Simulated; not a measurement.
# GeH3O (doublet): correlated methods under varied settings at distance Ge1–O2 = 1.786 Å

What do other methods and options give for GeH3O (doublet) at this geometry, and how long do they take?

Computed with an electronic-structure code, Gaussian basis. Level: the settings change from run to run.

25 further runs of the same task are left out: 2 for a mislabelled method, 19 that didn't finish, 4 set aside as unsound or not needed.

## (1) The system

The geometry derives from a PBE0/def2-TZVP stationary point (not a proven minimum). One bond is set to the value named and the two fragments are kept rigid. No spin-orbit coupling is included. The filled d shell of Ge may be among the frozen orbitals whatever the setting's name suggests; the logs give the count.

5 atoms, charge 0, spin multiplicity 2.

Atoms are counted from 1 here; the program's logs count them from 0.

Bond lengths: Ge1–O2 1.786 Å, Ge1–H3 1.557 Å, Ge1–H4 1.546 Å, O2–H5 0.960 Å. Angles: O2–Ge1–H3 109.0°, O2–Ge1–H4 103.7°, H3–Ge1–H4 111.8°, Ge1–O2–H5 112.6°.

## (2) BCCD on ROHF/6-31G

Contents of in.yaml:

```yaml
crystal:
  periodic: [false, false, false]
  atoms:
    - {symbol: Ge, position_ang: [-0.035497, -0.014309, 0.323987]}
    - {symbol: O, position_ang: [0.080354, 0.109526, -1.453845]}
    - {symbol: H, position_ang: [0.751050, -1.272631, 0.795719]}
    - {symbol: H, position_ang: [0.619052, 1.292746, 0.826036]}
    - {symbol: H, position_ang: [-0.087378, -0.727459, -1.893356]}
basis:
  gaussian: {orbitals: 6-31G}
magnetization: {spin_polarized: false, initial_magnetization: 1}
hamiltonian: {pseudopotentials: {relativity: scalar}}
correlation: {method: bccd, electrons: outside_noble_gas, diis_vectors: 2}
output: {forces: true}
```

Launch:

```console
dft run in.yaml --threads 1 --pin off --events-out ev --progress --plain --max-ram 2393MiB
```

Output:

```text
Functional definition: HF
  name "HF"
  cite "Fock, Z. Phys. 61, 126 (1930) doi:10.1007/BF01340294"
  parent pbe
  exchange = exact_x
  correlation = 0
427 factors; integrals over basis functions are off by at most 3.8e-4 eV
mean field evaluation 1: about -59018.8451 eV, gradient 3.2e1 eV
mean field evaluation 2: about -59018.8890 eV, gradient 3.2e1 eV
mean field evaluation 4: about -59021.1612 eV, gradient 2.5e0 eV
mean field evaluation 8: about -59021.1948 eV, gradient 2.6e-1 eV
mean field evaluation 16: about -59021.1953 eV, gradient 2.6e-6 eV
mean field evaluation 32: about -59016.0477 eV, gradient 7.6e-2 eV
mean field -59021.19529309 eV, -2168.9889210181 hartree, gradient 2.6e-6 eV, S^2 0.750000; 0 other end points of the search recorded, 0 dependent functions left out
15 core orbitals not correlated: weight in the atoms' cores, before any rotation towards them, 0.985 or more for the frozen orbitals, at most 0.013 for the correlated occupied ones
reference -59021.19529309 eV, -2168.9889210181 hartree; 7, 6 occupied and 22, 23 virtual orbitals, 427 factors
second order -4.75786439 eV of doubles, -0.01410885 eV of singles
cycle   1  -4.91991914 eV  change   -1.5e-1 eV  update   7.8e-2
cycle   2  -5.12464429 eV  change   -2.0e-1 eV  update   2.8e-2
cycle   3  -5.20081663 eV  change   -7.6e-2 eV  update   1.8e-2
cycle   4  -5.20008445 eV  change    7.3e-4 eV  update   6.5e-3
cycle   5  -5.19938025 eV  change    7.0e-4 eV  update   3.7e-3
cycle   6  -5.19572826 eV  change    3.7e-3 eV  update   1.7e-3
cycle   7  -5.19371808 eV  change    2.0e-3 eV  update   7.6e-4
cycle   8  -5.19316486 eV  change    5.5e-4 eV  update   3.6e-4
cycle   9  -5.19277194 eV  change    3.9e-4 eV  update   1.7e-4
cycle  10  -5.19274168 eV  change    3.0e-5 eV  update   1.1e-4
cycle  11  -5.19272724 eV  change    1.4e-5 eV  update   6.5e-5
cycle  12  -5.19276485 eV  change   -3.8e-5 eV  update   4.4e-5
cycle  13  -5.19276573 eV  change   -8.8e-7 eV  update   2.3e-5
cycle  14  -5.19278275 eV  change   -1.7e-5 eV  update   1.5e-5
cycle  15  -5.19278286 eV  change   -1.1e-7 eV  update   8.2e-6
cycle  16  -5.19278398 eV  change   -1.1e-6 eV  update   4.6e-6
cycle  17  -5.19278193 eV  change    2.1e-6 eV  update   2.9e-6
the calculation of the forces begins
Total energy: -59026.38807502 eV, -2169.1797522342 hartree
Relativity: scalar
Atom 0 at    -0.035497    -0.014309     0.323987 Å, force    -0.132565     0.285750     0.897667 eV/Å
Atom 1 at     0.080354     0.109526    -1.453845 Å, force     0.088022     0.342894    -0.272395 eV/Å
Atom 2 at     0.751050    -1.272631     0.795719 Å, force     0.130720    -0.230099     0.139270 eV/Å
Atom 3 at     0.619052     1.292746     0.826036 Å, force     0.041767     0.159717     0.130500 eV/Å
Atom 4 at    -0.087378    -0.727459    -1.893356 Å, force    -0.127943    -0.558261    -0.895042 eV/Å
Dipole moment:    -0.109051    -0.372334     0.227115 e Å
```

Run time: 3 s. Hardware: 1 thread of Arm Neoverse V1, shared host.

From the report: correlation -5.1928 eV; largest double amplitude 0.03.

## (3) CASSCF(5,5)/STO-3G

Edit in.yaml of step 2 so:

```diff
@@ -9,6 +9,4 @@
 basis:
-  gaussian: {orbitals: 6-31G}
+  gaussian: {orbitals: STO-3G, fitting: {mean_field: def2-universal-jkfit}}
 magnetization: {spin_polarized: false, initial_magnetization: 1}
-hamiltonian: {pseudopotentials: {relativity: scalar}}
-correlation: {method: bccd, electrons: outside_noble_gas, diis_vectors: 2}
-output: {forces: true}
+correlation: {active_space: {window: {electrons: 5, orbitals: 5}, states: [{multiplicity: 2, weights: [1, 1, 1]}]}}
```

The command is unchanged.

Output:

```text
Functional definition: HF
  name "HF"
  cite "Fock, Z. Phys. 61, 126 (1930) doi:10.1007/BF01340294"
  parent pbe
  exchange = exact_x
  correlation = 0
397 factors; integrals over basis functions are off by at most 1.6e-2 eV
mean field evaluation 1: about -57884.9965 eV, gradient 1.9e1 eV
mean field evaluation 2: about -57886.1467 eV, gradient 7.5e0 eV
mean field evaluation 4: about -57886.4659 eV, gradient 5.0e-1 eV
mean field -57886.46925387 eV, -2127.2885082216 hartree, gradient 7.4e-7 eV, S^2 0.750000; 0 other end points of the search recorded, 0 dependent functions left out
reference -57886.46925387 eV, -2127.2885082216 hartree; 22, 21 occupied and 4, 5 virtual orbitals, 397 factors
state -57886.77145913 eV, -2127.2996140600 hartree
state -57882.43484719 eV, -2127.1402465106 hartree
state -57881.35930829 eV, -2127.1007211852 hartree
Total energy: -57883.52187153 eV, -2127.1801939186 hartree
```

Run time: 1.1 s. Hardware: 1 thread of Arm Neoverse V1, shared host.

From the report: 100 determinants; active occupations (of the averaged states) 1.69, 1.65, 1.59, 0.07, 0.01.

## (4) MP2 on UHF/cc-pVDZ

Contents of in.yaml:

```yaml
crystal:
  periodic: [false, false, false]
  atoms:
    - {symbol: Ge, position_ang: [-0.035497, -0.014309, 0.323987]}
    - {symbol: O, position_ang: [0.080354, 0.109526, -1.453845]}
    - {symbol: H, position_ang: [0.751050, -1.272631, 0.795719]}
    - {symbol: H, position_ang: [0.619052, 1.292746, 0.826036]}
    - {symbol: H, position_ang: [-0.087378, -0.727459, -1.893356]}
basis:
  gaussian: {orbitals: cc-pVDZ}
magnetization: {spin_polarized: true, initial_magnetization: 1}
correlation: {method: mp2, electrons: valence}
```

Same command.

Output:

```text
Functional definition: HF
  name "HF"
  cite "Fock, Z. Phys. 61, 126 (1930) doi:10.1007/BF01340294"
  parent pbe
  exchange = exact_x
  correlation = 0
584 factors; integrals over basis functions are off by at most 1.1e-3 eV
mean field evaluation 1: about -58554.4408 eV, gradient 2.3e1 eV
mean field evaluation 2: about -58554.4444 eV, gradient 2.3e1 eV
mean field evaluation 4: about -58556.7544 eV, gradient 1.9e0 eV
mean field evaluation 8: about -58556.8059 eV, gradient 2.5e-3 eV
mean field -58556.80587948 eV, -2151.9229248424 hartree, gradient 2.4e-6 eV, S^2 0.754440; 0 other end points of the search recorded, 0 dependent functions left out
10 core orbitals not correlated: weight in the atoms' cores, before any rotation towards them, 1.000 or more for the frozen orbitals, at most 0.000 for the correlated occupied ones
reference -58556.80587948 eV, -2151.9229248424 hartree; 12, 11 occupied and 34, 35 virtual orbitals, 584 factors
second order -8.00133935 eV of doubles, -0.00000000 eV of singles
Total energy: -58564.80721884 eV, -2152.2169686401 hartree
```

Run time: 0.81 s. Hardware: 1 thread of Arm Neoverse V1, shared host.

From the report: ⟨S²⟩ of the determinant 0.754 (pure doublet: 0.75).

## (5) CCSD(T) on ROHF/cc-pVDZ

Edit in.yaml of step 4 so:

```diff
@@ -10,3 +10,4 @@
   gaussian: {orbitals: cc-pVDZ}
-magnetization: {spin_polarized: true, initial_magnetization: 1}
-correlation: {method: mp2, electrons: valence}
+magnetization: {spin_polarized: false, initial_magnetization: 1}
+correlation: {method: ccsd_t, electrons: outside_noble_gas}
+scf: {lower_state_search: off}
```

Same command.

Output:

```text
Functional definition: HF
  name "HF"
  cite "Fock, Z. Phys. 61, 126 (1930) doi:10.1007/BF01340294"
  parent pbe
  exchange = exact_x
  correlation = 0
these checks for a lower state are left out or cut short: stability, starts, cluster_reference, orbital_swaps, neighbouring_geometries, increment
584 factors; integrals over basis functions are off by at most 1.1e-3 eV
mean field evaluation 1: about -58554.4015 eV, gradient 3.2e1 eV
mean field evaluation 2: about -58554.4050 eV, gradient 3.2e1 eV
mean field evaluation 4: about -58556.7190 eV, gradient 2.6e0 eV
mean field evaluation 8: about -58556.7601 eV, gradient 1.5e-1 eV
mean field -58556.76036596 eV, -2151.9212522511 hartree, gradient 3.2e-6 eV, S^2 0.750000; 0 other end points of the search recorded, 0 dependent functions left out
15 core orbitals not correlated: weight in the atoms' cores, before any rotation towards them, 0.992 or more for the frozen orbitals, at most 0.007 for the correlated occupied ones
reference -58556.76036596 eV, -2151.9212522511 hartree; 7, 6 occupied and 34, 35 virtual orbitals, 584 factors
second order -7.51393981 eV of doubles, -0.02584606 eV of singles
cycle   1  -7.83945290 eV  change   -3.0e-1 eV  update   7.8e-2
cycle   2  -8.08344756 eV  change   -2.4e-1 eV  update   2.5e-2
cycle   3  -8.16153138 eV  change   -7.8e-2 eV  update   1.7e-2
cycle   4  -8.15965389 eV  change    1.9e-3 eV  update   6.5e-3
cycle   5  -8.15922782 eV  change    4.3e-4 eV  update   3.4e-3
cycle   6  -8.15997614 eV  change   -7.5e-4 eV  update   1.3e-3
cycle   7  -8.15988415 eV  change    9.2e-5 eV  update   4.7e-4
cycle   8  -8.16001074 eV  change   -1.3e-4 eV  update   1.7e-4
cycle   9  -8.16005518 eV  change   -4.4e-5 eV  update   6.7e-5
cycle  10  -8.16002356 eV  change    3.2e-5 eV  update   2.9e-5
cycle  11  -8.16003849 eV  change   -1.5e-5 eV  update   1.3e-5
cycle  12  -8.16003949 eV  change   -9.9e-7 eV  update   5.4e-6
perturbative correction -0.17915755 eV, -0.0065839185 hartree
Total energy: -58565.09956299 eV, -2152.2277120897 hartree
Checks for a lower state left out: stability, starts, cluster_reference, orbital_swaps, neighbouring_geometries, increment
```

Wall time 1.8 s (1 thread of Arm Neoverse V1, shared host).

From the report: correlation -8.3392 eV; T1 0.020; largest double amplitude 0.03.

## (6) MP2 on UHF/6-31G

Edit in.yaml of step 5 so:

```diff
@@ -9,5 +9,6 @@
 basis:
-  gaussian: {orbitals: cc-pVDZ}
-magnetization: {spin_polarized: false, initial_magnetization: 1}
-correlation: {method: ccsd_t, electrons: outside_noble_gas}
-scf: {lower_state_search: off}
+  gaussian: {orbitals: 6-31G}
+magnetization: {spin_polarized: true, initial_magnetization: 1}
+correlation: {method: mp2, electrons: outside_noble_gas}
+scf: {lower_state_search: full}
+output: {forces: true}
```

Launched as before.

Output:

```text
Functional definition: HF
  name "HF"
  cite "Fock, Z. Phys. 61, 126 (1930) doi:10.1007/BF01340294"
  parent pbe
  exchange = exact_x
  correlation = 0
424 factors; integrals over basis functions are off by at most 4.5e-4 eV
mean field evaluation 1: about -58544.9061 eV, gradient 2.3e1 eV
mean field evaluation 2: about -58544.9110 eV, gradient 2.3e1 eV
mean field evaluation 4: about -58547.1674 eV, gradient 1.6e0 eV
mean field evaluation 8: about -58547.2085 eV, gradient 2.9e-3 eV
mean field evaluation 16: about -58509.4666 eV, gradient 4.4e1 eV
mean field evaluation 32: about -58506.5161 eV, gradient 7.2e1 eV
mean field -58547.20845914 eV, -2151.5702261502 hartree, gradient 2.6e-6 eV, S^2 0.752775; 3 other end points of the search recorded, 0 dependent functions left out
15 core orbitals not correlated: weight in the atoms' cores, before any rotation towards them, 0.986 or more for the frozen orbitals, at most 0.011 for the correlated occupied ones
reference -58547.20845914 eV, -2151.5702261502 hartree; 7, 6 occupied and 22, 23 virtual orbitals, 424 factors
second order -4.73094355 eV of doubles, -0.00000000 eV of singles
the calculation of the forces begins
Total energy: -58551.93940269 eV, -2151.7440851189 hartree
Atom 0 at    -0.035497    -0.014309     0.323987 Å, force    -0.007520     0.293588     0.964183 eV/Å
Atom 1 at     0.080354     0.109526    -1.453845 Å, force     0.079813     0.389610    -0.294094 eV/Å
Atom 2 at     0.751050    -1.272631     0.795719 Å, force     0.076887    -0.150491     0.141074 eV/Å
Atom 3 at     0.619052     1.292746     0.826036 Å, force    -0.007320     0.071246     0.122138 eV/Å
Atom 4 at    -0.087378    -0.727459    -1.893356 Å, force    -0.141861    -0.603952    -0.933300 eV/Å
Dipole moment:    -0.121483    -0.373390     0.208574 e Å
```

Run time: 1.5 s. Hardware: 1 thread of Arm Neoverse V1, shared host.

From the report: ⟨S²⟩ of the determinant 0.753 (pure doublet: 0.75).

[end of part 1 of 2]
